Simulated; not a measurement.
# Si: random displacements

Aim: for Si, compute energies and forces of randomly disturbed cells.

Method: DFT LDA, scalar-relativistic, plane waves, PAW.

1 further run of the same task is left out (set aside as unsound or not needed). Runs told in other sessions of the task aren't counted.

## 1. The system as given

It takes space group R-3 (No. 148, trigonal). The conventional cell has a = 9.319 Å, b = 9.319 Å, c = 5.577 Å, α = 90.00°, β = 90.00°, γ = 120.00°. Si (site symmetry 1) is surrounded by 4 Si at 2.35 to 2.36 Å. Si (site symmetry 3) is surrounded by 4 Si at 2.35 to 2.40 Å.

As a file:

```
Si
1.0
     4.65942    2.69012    1.85895
    -4.65942    2.69012    1.85895
     0.00000   -5.38024    1.85895
Si
8
Direct
  0.02304 0.72141 0.52544
  0.97696 0.27859 0.47456
  0.71556 0.71556 0.71556
  0.27859 0.47456 0.97696
  0.47456 0.97696 0.27859
  0.72141 0.52544 0.02304
  0.28444 0.28444 0.28444
  0.52544 0.02304 0.72141
```

It goes back to an entry of the Materials Project, which need not be the stable form.

It is the result of an earlier relaxation at this level (volume 17.48 Å³/atom; gap on the mesh: none (metal)).

## 2. Zero of energy

The reference gives a free energy of -4868.2322 eV, pressure -0.01 GPa, largest force 0.004 eV/Å and gap on the mesh none (metal). It was computed beforehand with the settings of the runs below.

## 3. Next: random displacements

All atoms are moved at random with no net shift, in some cells together with a random strain.

## 4. rms move = 0.498 Å

File input.yaml:

```yaml
crystal:
  lattice:
    - [4.4581128656, 2.5440521394, 1.750977844]
    - [-4.6408632758, 2.6508126759, 2.0545425533]
    - [0.0010821315, -5.1522236848, 1.8410536124]
  atoms:
    - { symbol: Si, position: [0.0610849011, 0.7940181651, 0.5026513567] }
    - { symbol: Si, position: [1.0652418188, 0.3497555669, 0.553880626] }
    - { symbol: Si, position: [0.8241307443, 0.7456697604, 0.7711171295] }
    - { symbol: Si, position: [0.1853977585, 0.3567112072, 0.9812134717] }
    - { symbol: Si, position: [0.5101249905, 0.9541822949, 0.328256081] }
    - { symbol: Si, position: [0.6252570009, 0.4835706978, -0.0592830898] }
    - { symbol: Si, position: [0.2812898467, 0.2529601435, 0.2499785165] }
    - { symbol: Si, position: [0.4474729392, 0.0631321642, 0.6721859084] }
basis:
  ecutwfc: 420
kpoints:
  mp_grid: { grid: [12, 12, 12] }
hamiltonian:
  xc: lda
scf:
  occupations: { method: gaussian, width: 0.15 }
output:
  forces: true
  stress: true
  eigenvalues: true
```

Started as:

```console
dft run input.yaml --threads 2 --pin off --max-ram 5120MiB --backend cpu --events-out ev --progress --plain --runs-dir out
```

The program printed, cut to the lines that bear on the results:

```text
Warning: RAYON_NUM_THREADS=2 ignored (pool sized by the plan → 2); use --threads N
[...]
Pseudopotentials: kind: paw
Pseudopotential: Si, paw, valence charge 4, recommended cutoff 420 eV (normal), Si.paw
Functional definition: SPW92
[...]
Crystal: 8 atoms, lattice volume = 132.552 Å³
Basis set: ecut = 420 eV, 2599 PW (Γ)
Bands: 24, of which v1, the nominal top of the filled ones, is band 16 counted from 1 (15 counted from 0)
Symmetry: 1 space group operations
Space group: P1 (ITA 1), of the structure as read, at distance tolerance 5.1e-5 Å
k-points: 868 of 1728 (time reversal used)
[...]
SCF iter   1: F=—  HF=-4857.281076 eV  |F-HF|=—  |Δ(HF+E_count)|=         —  Δρ=5.25e-3  dr2=4.18e-2  ethr=1.77e-3  ⟨swp⟩=7.0  Hψ=126212  notcnv=0
[...]
SCF iter   7: F=-4857.267955 eV  HF=-4857.267955 eV  |F-HF|=2.01e-9  |Δ(HF+E_count)|=   3.28e-8  Δρ=1.53e-6  dr2=5.58e-9  ethr=3.13e-10  ⟨swp⟩=9.2  Hψ=96380  notcnv=0
[...]
SCF converged after 7 iterations
Free energy (F): -4857.267955 eV
[...]
E sigma→0 (E₀):  -4857.248552 eV
Entropy (-TS):   -0.038805 eV (-4.851 meV/atom)
Fermi energy:    8.224565 eV
[...]
--- Forces (eV/Å), atoms counted from 1 ---
  atom   1  Si    -2.68495248    -5.90766833   -12.06613768
  atom   2  Si    -1.20914307     1.08533001    -1.66472755
  atom   3  Si    -1.31025589     1.29881169     0.79805313
  atom   4  Si    -9.69385765    12.68046716    -2.77739497
  atom   5  Si     2.76165641     5.97201929    -2.51483344
  atom   6  Si    -1.55340185    -1.38522777     4.66305900
  atom   7  Si     9.15376269   -13.66191098     3.92379812
  atom   8  Si     4.53619656    -0.08180889     9.63817174
[...]
--- Stress (GPa, compression-positive) ---
       15.328587      -5.116730       4.842380
       -5.116730      48.346224      -3.523317
        4.842380      -3.523317      23.735700
  P = ⅓ Tr σ = 29.1368 GPa (291.368 kbar)
--- Band table (eV; the first three rows and the last of 868) ---
  k-point 0: bands = ["-5.6114", "-1.7977", "-0.4124", "-0.0949", "0.3609", "0.6388", "1.6010", "2.2722", "3.0712", "3.3330", "3.7436", "4.1417", "4.8516", "6.6942", "7.1312", "8.4553", "9.0959", "9.7240", "10.0788", "11.4466", "12.1814", "12.3388", "13.0240", "13.4533"]
[...]
```

Run time: 65 s. Hardware: 2 threads of Oxide Virtual Turin-like (Zen 5), shared host; peak memory 2.2 GiB.

## 5. rms move = 0.433 Å

File input.yaml:

```yaml
crystal:
  lattice:
    - [4.0731950411, 2.7769257231, 1.7083485541]
    - [-4.1952680952, 2.9719532382, 1.7320945652]
    - [0.1078622554, -5.7917802332, 1.7823046005]
  atoms:
    - { symbol: Si, position: [-0.0166484284, 0.6835016122, 0.5263652858] }
    - { symbol: Si, position: [1.025386422, 0.3240472262, 0.5495394914] }
    - { symbol: Si, position: [0.808533768, 0.7190841867, 0.7300204697] }
    - { symbol: Si, position: [0.1897033128, 0.3652559781, 0.922085959] }
    - { symbol: Si, position: [0.5100957662, 0.9452190645, 0.2483427677] }
    - { symbol: Si, position: [0.7326814653, 0.5581901837, 0.0079128237] }
    - { symbol: Si, position: [0.2624996394, 0.3672527621, 0.367806269] }
    - { symbol: Si, position: [0.4877480547, 0.0374489866, 0.6479269336] }
basis:
  ecutwfc: 420
kpoints:
  mp_grid: { grid: [12, 12, 12] }
hamiltonian:
  xc: lda
scf:
  occupations: { method: gaussian, width: 0.15 }
output:
  forces: true
  stress: true
  eigenvalues: true
```

Started as:

```console
dft run input.yaml --threads 2 --pin off --max-ram 5120MiB --backend cpu --events-out ev --progress --plain --runs-dir out
```

The program printed, cut to the lines that bear on the results:

```text
Warning: RAYON_NUM_THREADS=2 ignored (pool sized by the plan → 2); use --threads N
[...]
[... 3 set-up lines as earlier in the session ...]
[...]
Crystal: 8 atoms, lattice volume = 124.682 Å³
Basis set: ecut = 420 eV, 2435 PW (Γ)
Bands: 24, of which v1, the nominal top of the filled ones, is band 16 counted from 1 (15 counted from 0)
[... 1 set-up line as earlier in the session ...]
Space group: P1 (ITA 1), of the structure as read, at distance tolerance 5.0e-5 Å
k-points: 868 of 1728 (time reversal used)
[...]
SCF iter   1: F=—  HF=-4859.927919 eV  |F-HF|=—  |Δ(HF+E_count)|=         —  Δρ=5.49e-3  dr2=4.01e-2  ethr=1.77e-3  ⟨swp⟩=7.0  Hψ=125732  notcnv=0
[...]
SCF iter   6: F=-4859.915637 eV  HF=-4859.915637 eV  |F-HF|=1.99e-8  |Δ(HF+E_count)|=   2.21e-8  Δρ=4.38e-6  dr2=4.03e-8  ethr=3.13e-10  ⟨swp⟩=9.1  Hψ=103508  notcnv=0
[...]
SCF converged after 6 iterations
Free energy (F): -4859.915637 eV
[...]
E sigma→0 (E₀):  -4859.896184 eV
Entropy (-TS):   -0.038906 eV (-4.863 meV/atom)
Fermi energy:    9.059430 eV
[...]
--- Forces (eV/Å), atoms counted from 1 ---
  atom   1  Si     3.55800862    16.13363261     0.26175628
  atom   2  Si    -0.32052455    -1.05237794    -5.09822374
  atom   3  Si    -8.34387157   -12.60541979     1.52450053
  atom   4  Si     1.74588047    -6.10523936     4.48896166
  atom   5  Si    -0.69504573     0.26184224    -1.38598272
  atom   6  Si    -0.07412142    -1.00699594     1.02192564
  atom   7  Si     3.17104358     5.66558122    -0.29672549
  atom   8  Si     0.95863162    -1.29102057    -0.51622153
[...]
--- Stress (GPa, compression-positive) ---
       18.758765       9.150263      -0.119830
        9.150263      48.276242      -7.186579
       -0.119830      -7.186579       9.246080
  P = ⅓ Tr σ = 25.4270 GPa (254.270 kbar)
--- Band table (eV; the first three rows and the last of 868) ---
[... band rows left out ...]
[...]
```

It took 78 s on 2 threads of Oxide Virtual Turin-like (Zen 5), shared host; peak memory 2.1 GiB.

## 6. At rms move = 0.247 Å

File input.yaml:

```yaml
crystal:
  lattice:
    - [4.6594203132, 2.6901175721, 1.8589531703]
    - [-4.6594203132, 2.6901175721, 1.8589531703]
    - [0.0, -5.3802351441, 1.8589531703]
  atoms:
    - { symbol: Si, position: [-0.0348527936, 0.7115598566, 0.4833328372] }
    - { symbol: Si, position: [0.9237345787, 0.2389704845, 0.4689752596] }
    - { symbol: Si, position: [0.7495260655, 0.7400100624, 0.7024433308] }
    - { symbol: Si, position: [0.2672157496, 0.4884417294, 1.0124814839] }
    - { symbol: Si, position: [0.5017509762, 0.9935546428, 0.3255161729] }
    - { symbol: Si, position: [0.7122201164, 0.5063390635, 0.0232069833] }
    - { symbol: Si, position: [0.3293147418, 0.3066848507, 0.3010649956] }
    - { symbol: Si, position: [0.5510905654, 0.0144393101, 0.6829789366] }
basis:
  ecutwfc: 420
kpoints:
  mp_grid: { grid: [12, 12, 12] }
hamiltonian:
  xc: lda
scf:
  occupations: { method: gaussian, width: 0.15 }
output:
  forces: true
  stress: true
  eigenvalues: true
```

Started as:

```console
dft run input.yaml --threads 2 --pin off --max-ram 5120MiB --backend cpu --events-out ev --progress --plain --runs-dir out
```

The program printed, cut to the lines that bear on the results:

```text
Warning: RAYON_NUM_THREADS=2 ignored (pool sized by the plan → 2); use --threads N
[...]
[... 3 set-up lines as earlier in the session ...]
[...]
Crystal: 8 atoms, lattice volume = 139.805 Å³
Basis set: ecut = 420 eV, 2737 PW (Γ)
Bands: 24, of which v1, the nominal top of the filled ones, is band 16 counted from 1 (15 counted from 0)
[... 1 set-up line as earlier in the session ...]
Space group: P1 (ITA 1), of the structure as read, at distance tolerance 5.2e-5 Å
k-points: 868 of 1728 (time reversal used)
[...]
SCF iter   1: F=—  HF=-4863.570006 eV  |F-HF|=—  |Δ(HF+E_count)|=         —  Δρ=4.45e-3  dr2=2.90e-2  ethr=1.77e-3  ⟨swp⟩=6.8  Hψ=121993  notcnv=0
[...]
SCF iter   7: F=-4863.560971 eV  HF=-4863.560971 eV  |F-HF|=1.90e-9  |Δ(HF+E_count)|=   1.87e-8  Δρ=1.17e-6  dr2=3.92e-9  ethr=3.13e-10  ⟨swp⟩=4.0  Hψ=64086  notcnv=0
[...]
SCF converged after 7 iterations
Free energy (F): -4863.560971 eV
[...]
E sigma→0 (E₀):  -4863.555075 eV
Entropy (-TS):   -0.011791 eV (-1.474 meV/atom)
Fermi energy:    7.640132 eV
[...]
--- Forces (eV/Å), atoms counted from 1 ---
  atom   1  Si     4.37314624     2.54131685     2.97135658
  atom   2  Si     2.88447630     4.01569864     5.70813626
  atom   3  Si    -1.26754638    -5.33332717     0.54705060
  atom   4  Si    -0.10904343     2.09422002    -1.25728357
  atom   5  Si    -2.83908613     4.97778249    -7.84649573
  atom   6  Si    -0.81396664     2.28996233    -2.57705218
  atom   7  Si    -0.58071171    -2.11258550    -0.71519856
  atom   8  Si    -1.64727210    -8.47306624     3.16948653
[...]
--- Stress (GPa, compression-positive) ---
        3.812242       3.968665       3.774812
        3.968665      23.816206      -7.491124
        3.774812      -7.491124      11.800959
  P = ⅓ Tr σ = 13.1431 GPa (131.431 kbar)
--- Band table (eV; the first three rows and the last of 868) ---
[... band rows left out ...]
[...]
```

It took 1.7 min on 2 threads of Oxide Virtual Turin-like (Zen 5), shared host; peak memory 2.3 GiB.

## 7. Results of the scan

The scan, with free energies counted from the undisturbed cell:

```
rms move (Å)  ΔE (meV/atom)  largest force (eV/Å)  shortest distance (Å)  pressure (GPa)
       0.000            0.0                  0.00                   2.35             0.0
       0.247          583.9                  9.72                   1.91            13.1
       0.433         1039.6                 16.52                   1.77            25.4
       0.498         1370.5                 16.91                   1.74            29.1
```

## 8. Summary of results

| quantity | value |
| --- | --- |
| costliest cell | 1370.5 meV/atom at an rms move of 0.498 Å |

In words: The cost runs from 583.9 to 1370.5 meV/atom. Energy over the square of the rms move lies between 5.5 and 9.6 eV/Å² per atom; a harmonic solid under isotropic random moves would keep it roughly constant, while strain and close contacts change it. Where forces pass 15 eV/Å atoms stand far too close, the PAW spheres overlap strongly and those numbers are rough.
